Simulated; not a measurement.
# C₂H₉BSSi: single points with varied inputs, part 2 of 2

Gaussian basis; the settings change from run to run.

## Step 7: LC-wPBE/def2-SVP

Set apart from the defaults: atoms shaken by 0.15 Å, finite nuclei.

File in.yaml:

```yaml
crystal:
  periodic: [false, false, false]
  atoms:
    - {symbol: B, position_ang: [-0.499668, 2.136981, 1.627923]}
    - {symbol: C, position_ang: [-0.737725, 0.842859, 0.856861]}
    - {symbol: S, position_ang: [0.031163, -0.397091, 1.344981]}
    - {symbol: Si, position_ang: [-0.111965, -1.537837, -0.371138]}
    - {symbol: C, position_ang: [1.118077, -1.459209, -1.608908]}
    - {symbol: H, position_ang: [-0.167252, 1.999413, 3.081394]}
    - {symbol: H, position_ang: [-1.053190, 3.202233, 1.297468]}
    - {symbol: H, position_ang: [-1.342563, 1.173017, 0.263767]}
    - {symbol: H, position_ang: [0.387466, 1.491120, 0.027272]}
    - {symbol: H, position_ang: [-1.406391, -1.560163, -0.928950]}
    - {symbol: H, position_ang: [-0.325726, -3.296272, 0.219060]}
    - {symbol: H, position_ang: [1.086551, -0.358460, -2.098347]}
    - {symbol: H, position_ang: [2.115933, -1.474227, -1.241513]}
    - {symbol: H, position_ang: [0.868047, -1.702457, -2.604581]}
basis:
  gaussian: {orbitals: def2-SVP, nuclear_model: gaussian}
hamiltonian: {xc: {name: LC-wPBE}}
output: {forces: true}
```

Started as:

```
dft run in.yaml --threads 4 --pin off --events-out ev --progress --plain --max-ram 10444MiB
```

Log (excerpt; [...] marks lines left out):

```text
Functional definition: LC-wPBE
  name "LC-wPBE"
  cite "Vydrov & Scuseria, J. Chem. Phys. 125, 234109 (2006) doi:10.1063/1.2409292"
  cite "Heyd & Scuseria, J. Chem. Phys. 120, 7274 (2004) doi:10.1063/1.1668634"
  cite "Ernzerhof & Perdew, J. Chem. Phys. 109, 3313 (1998) doi:10.1063/1.476928"
  cite "Perdew, Burke & Ernzerhof, Phys. Rev. Lett. 77, 3865 (1996) doi:10.1103/PhysRevLett.77.3865"
  parent pbe
[...]
1393 factors; their error is unknown
484 factors; integrals over basis functions are off by at most 3.4e-5 eV
[...]
mean field -21587.77441248 eV, -793.3360769396 hartree, gradient 4.3e-5 eV, S^2 0.000000; 0 other end points of the search recorded, 0 dependent functions left out
[...]
reference -21587.77441249 eV, -793.3360769398 hartree; 28, 28 occupied and 95, 95 virtual orbitals, 1393 factors
Total energy: -21587.77441249 eV, -793.3360769398 hartree
[...]
Atom 4 at     1.118077    -1.459209    -1.608908 Å, force     0.876146     5.094434    -2.053987 eV/Å
Atom 5 at    -0.167252     1.999413     3.081394 Å, force    -0.127372     0.483217    -3.514055 eV/Å
Atom 6 at    -1.053190     3.202233     1.297468 Å, force     0.628939    -0.674146    -0.029327 eV/Å
Atom 7 at    -1.342563     1.173017     0.263767 Å, force    -8.566498     1.986244    -7.959789 eV/Å
Atom 8 at     0.387466     1.491120     0.027272 Å, force    -2.548553     0.211279     2.023122 eV/Å
Atom 9 at    -1.406391    -1.560163    -0.928950 Å, force    -1.644698     0.801529    -0.713666 eV/Å
Atom 10 at    -0.325726    -3.296272     0.219060 Å, force     0.831211     2.871850    -0.805778 eV/Å
Atom 11 at     1.086551    -0.358460    -2.098347 Å, force     0.039871    -1.177513     1.950120 eV/Å
Atom 12 at     2.115933    -1.474227    -1.241513 Å, force     1.342502    -0.809374    -0.112894 eV/Å
Atom 13 at     0.868047    -1.702457    -2.604581 Å, force    -0.047128    -2.412356    -1.305172 eV/Å
Dipole moment:     0.132809     0.229825    -0.661570 e Å
```

It took 1.7 s on 4 threads of Intel Xeon Platinum 8375C at 2.90GHz, shared host.

Largest force 11.861 eV/Å, dipole 3.42 D.

## Step 8: wB97X/def2-mTZVPP

This run has high accuracy, the search for lower states set to off.

File in.yaml:

```yaml
crystal:
  periodic: [false, false, false]
  atoms:
    - {symbol: B, position_ang: [-0.561114, 2.268172, 1.800342]}
    - {symbol: C, position_ang: [-0.486291, 1.130028, 0.747248]}
    - {symbol: S, position_ang: [-0.074625, -0.508567, 1.418280]}
    - {symbol: Si, position_ang: [-0.194288, -1.679515, -0.358155]}
    - {symbol: C, position_ang: [1.105721, -1.229157, -1.621728]}
    - {symbol: H, position_ang: [-0.279565, 2.102379, 2.949504]}
    - {symbol: H, position_ang: [-0.897440, 3.354292, 1.423923]}
    - {symbol: H, position_ang: [-1.432075, 1.095557, 0.190875]}
    - {symbol: H, position_ang: [0.264010, 1.448505, 0.008316]}
    - {symbol: H, position_ang: [-1.545279, -1.508513, -0.965099]}
    - {symbol: H, position_ang: [-0.029611, -3.085419, 0.094338]}
    - {symbol: H, position_ang: [0.998121, -0.192351, -1.948700]}
    - {symbol: H, position_ang: [2.107384, -1.356312, -1.206268]}
    - {symbol: H, position_ang: [1.012054, -1.868298, -2.504077]}
basis:
  gaussian: {orbitals: def2-mTZVPP}
hamiltonian: {xc: {name: wB97X}}
accuracy: high
scf: {lower_state_search: off}
output: {forces: true}
```

Same command.

Log (excerpt; [...] marks lines left out):

```text
Functional definition: wB97X
  name "wB97X"
  cite "Chai & Head-Gordon, J. Chem. Phys. 128, 084106 (2008) doi:10.1063/1.2834918"
  cite "Becke, J. Chem. Phys. 107, 8554 (1997) doi:10.1063/1.475007"
[...]
  # The coefficients of nought are those of the uniform gas.
[...]
      + exact_x_lr(omega)
[...]
      + integral(e_c_pw_opposite_spin*poly(b97_u_opposite, 1, cos1, cos2, cos3, cos4))
[...]
3475 factors; integrals over basis functions are off by at most 1.1e-8 eV
567 factors; integrals over basis functions are off by at most 2.3e-9 eV
[...]
mean field -21610.71165425 eV, -794.1790050273 hartree, gradient 3.3e-8 eV, S^2 0.000000; 0 other end points of the search recorded, 0 dependent functions left out
[...]
reference -21610.71164966 eV, -794.1790048585 hartree; 28, 28 occupied and 128, 128 virtual orbitals, 3475 factors
Total energy: -21610.71164966 eV, -794.1790048585 hartree
[...]
Atom 6 at    -0.897440     3.354292     1.423923 Å, force     0.004440    -0.004645     0.010967 eV/Å
Atom 7 at    -1.432075     1.095557     0.190875 Å, force     0.019373    -0.004444     0.023461 eV/Å
Atom 8 at     0.264010     1.448505     0.008316 Å, force    -0.011248    -0.019704     0.020509 eV/Å
Atom 9 at    -1.545279    -1.508513    -0.965099 Å, force     0.084539     0.001793     0.053310 eV/Å
Atom 10 at    -0.029611    -3.085419     0.094338 Å, force    -0.007017     0.081077    -0.024226 eV/Å
Atom 11 at     0.998121    -0.192351    -1.948700 Å, force     0.016478     0.007196    -0.009816 eV/Å
Atom 12 at     2.107384    -1.356312    -1.206268 Å, force     0.007569     0.008881    -0.020701 eV/Å
Atom 13 at     1.012054    -1.868298    -2.504077 Å, force     0.012954     0.013340     0.002678 eV/Å
Dipole moment:     0.027009     0.171915    -0.404627 e Å
Checks for a lower state left out: stability, starts, cluster_reference, orbital_swaps, neighbouring_geometries, increment
```

It took 16 s on 4 threads of Intel Xeon Platinum 8375C at 2.90GHz, shared host; peak memory 0.9 GiB.

Largest force 0.261 eV/Å, dipole 2.12 D.

## Step 9: SVWN5/aug-pcseg-2

Set apart from the defaults: multiplicity 3, high accuracy.

Edit in.yaml of step 8 so:

```diff
@@ -18,6 +18,6 @@
 basis:
-  gaussian: {orbitals: def2-mTZVPP}
-hamiltonian: {xc: {name: wB97X}}
+  gaussian: {orbitals: aug-pcseg-2}
+magnetization: {spin_polarized: true, initial_magnetization: 2}
+hamiltonian: {xc: {name: SVWN5}}
 accuracy: high
-scf: {lower_state_search: off}
 output: {forces: true}
```

Same command.

Log (excerpt; [...] marks lines left out):

```text
Functional definition: SVWN5
  name "SVWN5"
  cite "Dirac, Proc. Camb. Phil. Soc. 26, 376 (1930) doi:10.1017/S0305004100016108"
  cite "Slater, Phys. Rev. 81, 385 (1951) doi:10.1103/PhysRev.81.385"
  cite "Vosko, Wilk & Nusair, Can. J. Phys. 58, 1200 (1980) doi:10.1139/p80-159"
[...]
6671 factors; integrals over basis functions are off by at most 3.6e-9 eV
[...]
mean field -21510.43165642 eV, -790.4937830790 hartree, gradient 2.0e-8 eV, S^2 2.002752; 6 other end points of the search recorded, 0 dependent functions left out
[...]
reference -21510.43166672 eV, -790.4937834579 hartree; 29, 27 occupied and 416, 418 virtual orbitals, 6671 factors
Total energy: -21510.43166672 eV, -790.4937834579 hartree
Atom 0 at    -0.561114     2.268172     1.800342 Å, force     0.010981    -1.227939     0.129401 eV/Å
[...]
Atom 4 at     1.105721    -1.229157    -1.621728 Å, force    -0.171091     0.131379     0.446584 eV/Å
Atom 5 at    -0.279565     2.102379     2.949504 Å, force     0.153121     0.353458     0.795383 eV/Å
Atom 6 at    -0.897440     3.354292     1.423923 Å, force    -0.352683     0.744660     0.080533 eV/Å
Atom 7 at    -1.432075     1.095557     0.190875 Å, force    -0.466045    -0.557254    -0.425379 eV/Å
Atom 8 at     0.264010     1.448505     0.008316 Å, force     0.360210    -0.545562    -0.491989 eV/Å
Atom 9 at    -1.545279    -1.508513    -0.965099 Å, force    -0.135853     0.056746     0.060237 eV/Å
Atom 10 at    -0.029611    -3.085419     0.094338 Å, force     0.022456    -0.110365     0.098247 eV/Å
Atom 11 at     0.998121    -0.192351    -1.948700 Å, force    -0.053743     0.279544    -0.026924 eV/Å
Atom 12 at     2.107384    -1.356312    -1.206268 Å, force     0.257189    -0.037977     0.099545 eV/Å
Atom 13 at     1.012054    -1.868298    -2.504077 Å, force    -0.128684    -0.248904    -0.143179 eV/Å
Dipole moment:     0.239059    -0.896638    -0.847250 e Å
```

Run time: 100 s. Hardware: 4 threads of Intel Xeon Platinum 8375C at 2.90GHz, shared host; peak memory 7.8 GiB.

Largest force 1.235 eV/Å, dipole 6.04 D, ⟨S²⟩ 2.003.

## Step 10: PBE0-DH/aug-pcseg-2

Set apart from the defaults: charge +1, multiplicity 2, a grid of angular degree 23, the search for lower states set to full.

Edit in.yaml of step 9 so:

```diff
@@ -18,6 +18,6 @@
 basis:
-  gaussian: {orbitals: aug-pcseg-2}
-magnetization: {spin_polarized: true, initial_magnetization: 2}
-hamiltonian: {xc: {name: SVWN5}}
-accuracy: high
-output: {forces: true}
+  gaussian: {orbitals: aug-pcseg-2, final_grid: {core_spheres: 8, valence_spheres: 7, degree: 23}}
+total_charge: 1
+magnetization: {spin_polarized: true, initial_magnetization: 1}
+hamiltonian: {xc: {name: PBE0-DH}}
+scf: {lower_state_search: full}
```

Same command.

Log (excerpt; [...] marks lines left out):

```text
Functional definition: PBE0-DH
  name "PBE0-DH"
  cite "Brémond & Adamo, J. Chem. Phys. 135, 024106 (2011) doi:10.1063/1.3604569"
  cite "Perdew, Burke & Ernzerhof, Phys. Rev. Lett. 77, 3865 (1996) doi:10.1103/PhysRevLett.77.3865"
[...]
2689 factors; integrals over basis functions are off by at most 8.7e-4 eV
[...]
mean field -21588.59691525 eV, -793.3663033589 hartree, gradient 2.4e-6 eV, S^2 0.758639; 5 other end points of the search recorded, 0 dependent functions left out
13 core orbitals not correlated: weight in the atoms' cores, before any rotation towards them, 1.000 or more for the frozen orbitals, at most 0.000 for the correlated occupied ones
reference -21588.59694577 eV, -793.3663044805 hartree; 15, 14 occupied and 417, 418 virtual orbitals, 2689 factors
second order -24.10463044 eV of doubles, -0.00000000 eV of singles
Total energy: -21591.61002458 eV, -793.4770330842 hartree
```

Run time: 84 s. Hardware: 4 threads of Intel Xeon Platinum 8375C at 2.90GHz, shared host; peak memory 3.3 GiB.

⟨S²⟩ 0.759.

## Step 11: All runs side by side

```tsv
level	charge	multiplicity	geometry	functions	energy (eV)	time
CAM-B3LYP/6-31G	0	1	scaled	71	-21594.888	1.1 s
B2PLYP/def2-SVP	0	1	relaxed	123	-21591.118	2.7 s
r2SCAN0/def2-TZVPD	0	1	relaxed	281	-21608.374	40 s
PBE-QIDH/pcseg-2	0	1	shaken	284	-21587.961	13 s
wPBEh/aug-pcseg-2	1	2	relaxed	445	-21593.831	29 s
LC-wPBE/def2-SVP	0	1	shaken	123	-21587.774	1.7 s
wB97X/def2-mTZVPP	0	1	relaxed	156	-21610.712	16 s
SVWN5/aug-pcseg-2	0	3	relaxed	445	-21510.432	100 s
PBE0-DH/aug-pcseg-2	1	2	relaxed	445	-21591.610	84 s
```

## Step 12: Results

This closing draws on all 2 parts.

| quantity | value |
| --- | --- |
| runs | 9 |
| quickest | CAM-B3LYP/6-31G, 1.1 s |
| slowest | SVWN5/aug-pcseg-2, 100 s |
| spread of total energies, same state and geometry | 19.6 eV |
| dipole, same state and geometry | 2.08 to 2.12 D |

**Reading.** Run time spans a factor of 90, from CAM-B3LYP/6-31G to SVWN5/aug-pcseg-2. The jobs differ in tasks and options as well as level. The totals spread over 20 eV; they can't be compared across methods or bases. At the PBE0-D4/def2-TZVP geometry and in the same state, the sound runs without point charges leave forces up to 0.26 eV/Å (wB97X/def2-mTZVPP), against 11.9 eV/Å where the atoms were moved.
